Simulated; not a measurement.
# NaGeH (singlet): correlated methods under varied settings at angle Na2–Ge1–H3 = 87.9°, part 2 of 2

Gaussian basis; the settings change from run to run.

**6. CCSDT on UHF/cc-pVDZ**

The input, in.yaml:

```yaml
crystal:
  periodic: [false, false, false]
  atoms:
    - {symbol: Ge, position_ang: [0.000000, -0.014299, 0.688675]}
    - {symbol: Na, position_ang: [0.000000, -0.024680, -2.203337]}
    - {symbol: H, position_ang: [0.000000, 1.593421, 0.623943]}
basis:
  gaussian: {orbitals: cc-pVDZ}
magnetization: {spin_polarized: true, initial_magnetization: 0}
correlation: {method: ccsdt, electrons: outside_noble_gas}
output: {forces: true}
```

Run with:

```sh
> dft run in.yaml --threads 1 --pin off --events-out ev --progress --plain --max-ram 2393MiB
```

The log of the run:

```text
Functional definition: HF
  name "HF"
  cite "Fock, Z. Phys. 61, 126 (1930) doi:10.1007/BF01340294"
  parent pbe
  exchange = exact_x
  correlation = 0
967 factors; integrals over basis functions are off by at most 2.1e-7 eV
mean field evaluation 1: about -60891.2204 eV, gradient 3.5e0 eV
mean field evaluation 2: about -60891.2346 eV, gradient 3.5e0 eV
mean field evaluation 4: about -60891.4096 eV, gradient 2.4e-1 eV
mean field evaluation 8: about -60891.4114 eV, gradient 1.4e-6 eV
mean field evaluation 16: about -60891.8610 eV, gradient 7.4e-1 eV
mean field evaluation 32: about -60891.3002 eV, gradient 1.7e0 eV
mean field evaluation 64: about -60891.4114 eV, gradient 2.3e-2 eV
mean field evaluation 96: about -60889.8936 eV, gradient 9.5e-2 eV
mean field evaluation 128: about -60891.0962 eV, gradient 3.1e0 eV
mean field evaluation 160: about -60891.7093 eV, gradient 1.2e-6 eV
mean field evaluation 192: about -60891.8222 eV, gradient 1.0e0 eV
mean field evaluation 224: about -60891.7078 eV, gradient 2.5e0 eV
mean field evaluation 256: about -60891.2905 eV, gradient 5.4e0 eV
mean field evaluation 288: about -60891.8771 eV, gradient 2.7e-2 eV
mean field evaluation 320: about -60891.7094 eV, gradient 3.7e-2 eV
mean field evaluation 352: about -60891.4433 eV, gradient 5.8e-1 eV
mean field evaluation 384: about -60891.7093 eV, gradient 4.5e-3 eV
mean field evaluation 416: about -60889.1189 eV, gradient 3.2e0 eV
mean field evaluation 448: about -60888.7531 eV, gradient 2.2e0 eV
mean field evaluation 480: about -60886.7983 eV, gradient 9.1e0 eV
mean field evaluation 512: about -60889.8420 eV, gradient 1.7e0 eV
mean field evaluation 544: about -60889.9154 eV, gradient 2.4e-3 eV
mean field evaluation 576: about -60889.7947 eV, gradient 1.1e-4 eV
mean field evaluation 608: about -60889.2146 eV, gradient 1.2e0 eV
mean field evaluation 640: about -60888.9797 eV, gradient 1.5e-1 eV
mean field evaluation 672: about -60888.7386 eV, gradient 5.3e-2 eV
mean field evaluation 704: about -60885.2363 eV, gradient 1.1e1 eV
mean field evaluation 736: about -60888.3122 eV, gradient 6.9e-3 eV
mean field evaluation 768: about -60889.8130 eV, gradient 6.1e-1 eV
mean field evaluation 800: about -60881.8380 eV, gradient 7.7e0 eV
mean field evaluation 832: about -60884.4761 eV, gradient 9.7e0 eV
mean field evaluation 864: about -60889.2446 eV, gradient 2.3e0 eV
mean field evaluation 896: about -60888.2109 eV, gradient 5.8e0 eV
mean field evaluation 928: about -60889.2562 eV, gradient 1.3e0 eV
mean field evaluation 960: about -60886.0711 eV, gradient 2.1e0 eV
mean field evaluation 992: about -60887.5073 eV, gradient 4.4e0 eV
mean field evaluation 1024: about -60891.7093 eV, gradient 1.2e-3 eV
mean field evaluation 1056: about -60891.4467 eV, gradient 9.9e-2 eV
mean field evaluation 1088: about -60891.4482 eV, gradient 1.4e-1 eV
mean field evaluation 1120: about -60891.4378 eV, gradient 2.7e-1 eV
mean field evaluation 1152: about -60889.8822 eV, gradient 1.5e-3 eV
mean field evaluation 1184: about -60889.6414 eV, gradient 5.1e0 eV
mean field evaluation 1216: about -60889.8786 eV, gradient 4.0e-1 eV
mean field evaluation 1248: about -60889.2157 eV, gradient 1.0e-1 eV
mean field evaluation 1280: about -60888.9793 eV, gradient 1.8e-2 eV
mean field evaluation 1312: about -60889.1214 eV, gradient 8.1e-3 eV
mean field evaluation 1344: about -60888.7431 eV, gradient 3.1e-3 eV
mean field evaluation 1376: about -60889.4718 eV, gradient 3.3e0 eV
mean field evaluation 1408: about -60889.2895 eV, gradient 5.0e0 eV
mean field evaluation 1440: about -60886.0334 eV, gradient 1.3e1 eV
mean field evaluation 1472: about -60887.9834 eV, gradient 7.0e0 eV
mean field -60891.87717926 eV, -2237.7352123412 hartree, gradient 4.2e-6 eV, S^2 0.908596; 28 other end points of the search recorded, 0 dependent functions left out
determinant -60891.87717926 eV, -2237.7352123412 hartree, with singles and doubles -60894.48345142 eV, -2237.8309910762 hartree
determinant -60891.70928701 eV, -2237.7290424145 hartree, with singles and doubles -60894.29429397 eV, -2237.8240396681 hartree
determinant -60889.91535359 eV, -2237.6631165775 hartree, with singles and doubles -60892.72765716 eV, -2237.7664668275 hartree
determinant -60889.79465706 eV, -2237.6586810617 hartree, with singles and doubles -60892.36811955 eV, -2237.7532540639 hartree
determinant -60889.21590469 eV, -2237.6374123043 hartree, with singles and doubles -60891.58304308 eV, -2237.7244030359 hartree
determinant -60889.12141095 eV, -2237.6339397236 hartree, with singles and doubles -60891.71720107 eV, -2237.7293332511 hartree
determinant -60889.10085028 eV, -2237.6331841330 hartree, with singles and doubles -60891.73904161 eV, -2237.7301358760 hartree
determinant -60888.97931938 eV, -2237.6287179546 hartree, with singles and doubles -60891.46700418 eV, -2237.7201386847 hartree
determinant -60888.74312946 eV, -2237.6200381352 hartree, with singles and doubles -60891.09313726 eV, -2237.7063993290 hartree
determinant -60888.40473973 eV, -2237.6076025420 hartree, with singles and doubles -60890.46261826 eV, -2237.6832281830 hartree
determinant -60891.87717926 eV, -2237.7352123412 hartree, with singles and doubles -60894.48647999 eV, -2237.8311023743 hartree
determinant -60891.70928701 eV, -2237.7290424145 hartree, with singles and doubles -60894.31452075 eV, -2237.8247829886 hartree
determinant -60891.44891565 eV, -2237.7194739436 hartree, with singles and doubles -60894.40104329 eV, -2237.8279626332 hartree
determinant -60891.41143379 eV, -2237.7180965109 hartree, with singles and doubles -60894.41795462 eV, -2237.8285841131 hartree
determinant -60889.89472966 eV, -2237.6623586620 hartree, with singles and doubles -60892.81106060 eV, -2237.7695318471 hartree
determinant -60889.88220329 eV, -2237.6618983264 hartree, with singles and doubles -60892.79969731 eV, -2237.7691142541 hartree
19 core orbitals not correlated: weight in the atoms' cores, before any rotation towards them, 1.000 or more for the frozen orbitals, at most 0.000 for the correlated occupied ones
reference -60891.87717926 eV, -2237.7352123412 hartree; 3, 3 occupied and 28, 28 virtual orbitals, 967 factors
second order -1.96694872 eV of doubles, -0.00000000 eV of singles
cycle   1  -2.37800720 eV  change   -4.1e-1 eV  update   7.1e-2
cycle   2  -2.63081585 eV  change   -2.5e-1 eV  update   4.0e-2
cycle   3  -2.68123971 eV  change   -5.0e-2 eV  update   2.6e-2
cycle   4  -2.70197840 eV  change   -2.1e-2 eV  update   1.8e-2
cycle   5  -2.71191588 eV  change   -9.9e-3 eV  update   1.0e-2
cycle   6  -2.71591514 eV  change   -4.0e-3 eV  update   7.2e-3
cycle   7  -2.71753432 eV  change   -1.6e-3 eV  update   5.3e-3
cycle   8  -2.72116422 eV  change   -3.6e-3 eV  update   4.6e-3
cycle   9  -2.72248605 eV  change   -1.3e-3 eV  update   4.2e-3
cycle  10  -2.72250398 eV  change   -1.8e-5 eV  update   4.1e-3
cycle  11  -2.72250154 eV  change    2.4e-6 eV  update   4.1e-3
cycle  12  -2.72420721 eV  change   -1.7e-3 eV  update   4.0e-3
cycle  13  -2.72956194 eV  change   -5.4e-3 eV  update   4.0e-3
cycle  14  -2.73973551 eV  change   -1.0e-2 eV  update   3.7e-3
cycle  15  -2.74459175 eV  change   -4.9e-3 eV  update   3.4e-3
cycle  16  -2.75394590 eV  change   -9.4e-3 eV  update   2.9e-3
cycle  17  -2.75423255 eV  change   -2.9e-4 eV  update   3.2e-3
cycle  18  -2.76097584 eV  change   -6.7e-3 eV  update   2.0e-3
cycle  19  -2.76428163 eV  change   -3.3e-3 eV  update   2.4e-3
cycle  20  -2.76643477 eV  change   -2.2e-3 eV  update   8.1e-4
cycle  21  -2.76683819 eV  change   -4.0e-4 eV  update   4.6e-4
cycle  22  -2.76680849 eV  change    3.0e-5 eV  update   3.2e-4
cycle  23  -2.76672901 eV  change    7.9e-5 eV  update   2.2e-4
cycle  24  -2.76674503 eV  change   -1.6e-5 eV  update   1.4e-4
cycle  25  -2.76676319 eV  change   -1.8e-5 eV  update   7.9e-5
cycle  26  -2.76679303 eV  change   -3.0e-5 eV  update   5.5e-5
cycle  27  -2.76679467 eV  change   -1.6e-6 eV  update   3.9e-5
cycle  28  -2.76680567 eV  change   -1.1e-5 eV  update   3.0e-5
cycle  29  -2.76681539 eV  change   -9.7e-6 eV  update   2.4e-5
cycle  30  -2.76683540 eV  change   -2.0e-5 eV  update   2.0e-5
cycle  31  -2.76686200 eV  change   -2.7e-5 eV  update   1.8e-5
cycle  32  -2.76690135 eV  change   -3.9e-5 eV  update   1.5e-5
cycle  33  -2.76693025 eV  change   -2.9e-5 eV  update   1.2e-5
cycle  34  -2.76694129 eV  change   -1.1e-5 eV  update   8.8e-6
cycle  35  -2.76695437 eV  change   -1.3e-5 eV  update   7.2e-6
cycle  36  -2.76695880 eV  change   -4.4e-6 eV  update   5.3e-6
cycle  37  -2.76696282 eV  change   -4.0e-6 eV  update   3.4e-6
cycle  38  -2.76696396 eV  change   -1.1e-6 eV  update   2.1e-6
cycle  39  -2.76696453 eV  change   -5.7e-7 eV  update   1.3e-6
cycle  40  -2.76696417 eV  change    3.7e-7 eV  update   9.0e-7
cycle  41  -2.76696377 eV  change    3.9e-7 eV  update   6.1e-7
cycle  42  -2.76696414 eV  change   -3.7e-7 eV  update   4.7e-7
cycle  43  -2.76696451 eV  change   -3.7e-7 eV  update   4.0e-7
cycle  44  -2.76696520 eV  change   -6.9e-7 eV  update   3.3e-7
cycle  45  -2.76696514 eV  change    6.1e-8 eV  update   1.6e-7
cycle  46  -2.76696531 eV  change   -1.7e-7 eV  update   1.3e-7
cycle  47  -2.76696535 eV  change   -4.2e-8 eV  update   8.0e-8
WARN: the results are in doubt because among natural orbitals full CI differs from the method by +0.157 eV
the calculation of the forces begins
mean field evaluation 1504: about -60891.8772 eV, gradient 4.2e-6 eV
Total energy: -60894.64414461 eV, -2237.8368964423 hartree
Atom 0 at     0.000000    -0.014299     0.688675 Å, force    -0.000000    -0.156688    -0.171913 eV/Å
Atom 1 at     0.000000    -0.024680    -2.203337 Å, force     0.000000    -0.014242     0.152194 eV/Å
Atom 2 at     0.000000     1.593421     0.623943 Å, force     0.000000     0.170930     0.019719 eV/Å
Dipole moment:     0.000000    -0.051181    -1.614154 e Å
In doubt: among natural orbitals full CI differs from the method by +0.157 eV
```

Run time: 73 s. Hardware: 1 thread of Arm Neoverse V1, shared host; peak memory 0.28 GiB.

From the report: ⟨S²⟩ of the determinant 0.909 (pure singlet: 0.00); correlation -2.7670 eV; T1 0.080; largest double amplitude 0.36. The determinant of CCSDT (⟨S²⟩ 0.91) is far from a pure spin state, so its energy mixes those of several spin states; high orders of coupled cluster remove much of that, low ones don't. The program marks this result as in doubt; its last lines say why.

**7. All runs side by side**

Where basis and cores are those of an earlier RCCSDTQ/cc-pVDZ run (-60894.5406 eV), and the records show the same count of frozen orbitals and kind of state, the miss against it is given; a blank cell means that this couldn't be shown. † marks a result that the program doubts.

```
                                  level         correlated  functions  energy (eV)  from RCCSDTQ (meV)    time
                  CCSD(T) on RHF/6-31G*            valence         56  -60891.4148                       7.5 s
                             FCI/STO-3G  outside noble gas         28  -60193.3435                      0.78 s
                   BCCD(T) on RHF/6-31G                all         44  -60889.7811                        12 s
CCSD(T) on UHF/cc-pVDZ (relativity set)            valence         50  -61366.0916                        48 s
                 CCSDT on UHF/cc-pVDZ †  outside noble gas         50  -60894.6441              -103.6    73 s
```

**8. Summary of results**

This closing draws on all 2 parts.

| quantity | value |
| --- | --- |
| runs | 5 |
| quickest | FCI/STO-3G, 0.78 s |
| slowest | CCSDT on UHF/cc-pVDZ †, 73 s |

In words: Total energies in different bases, with other cores or another treatment of relativity can't be set against each other. «valence» and «outside noble gas» are the program's key words; the logs give how many orbitals each freezes, and for Ga to Kr the 3d shell needn't follow the word's plain sense. CCSDT on UHF/cc-pVDZ † took 93 times as long as FCI/STO-3G; the jobs differ in more than the method.
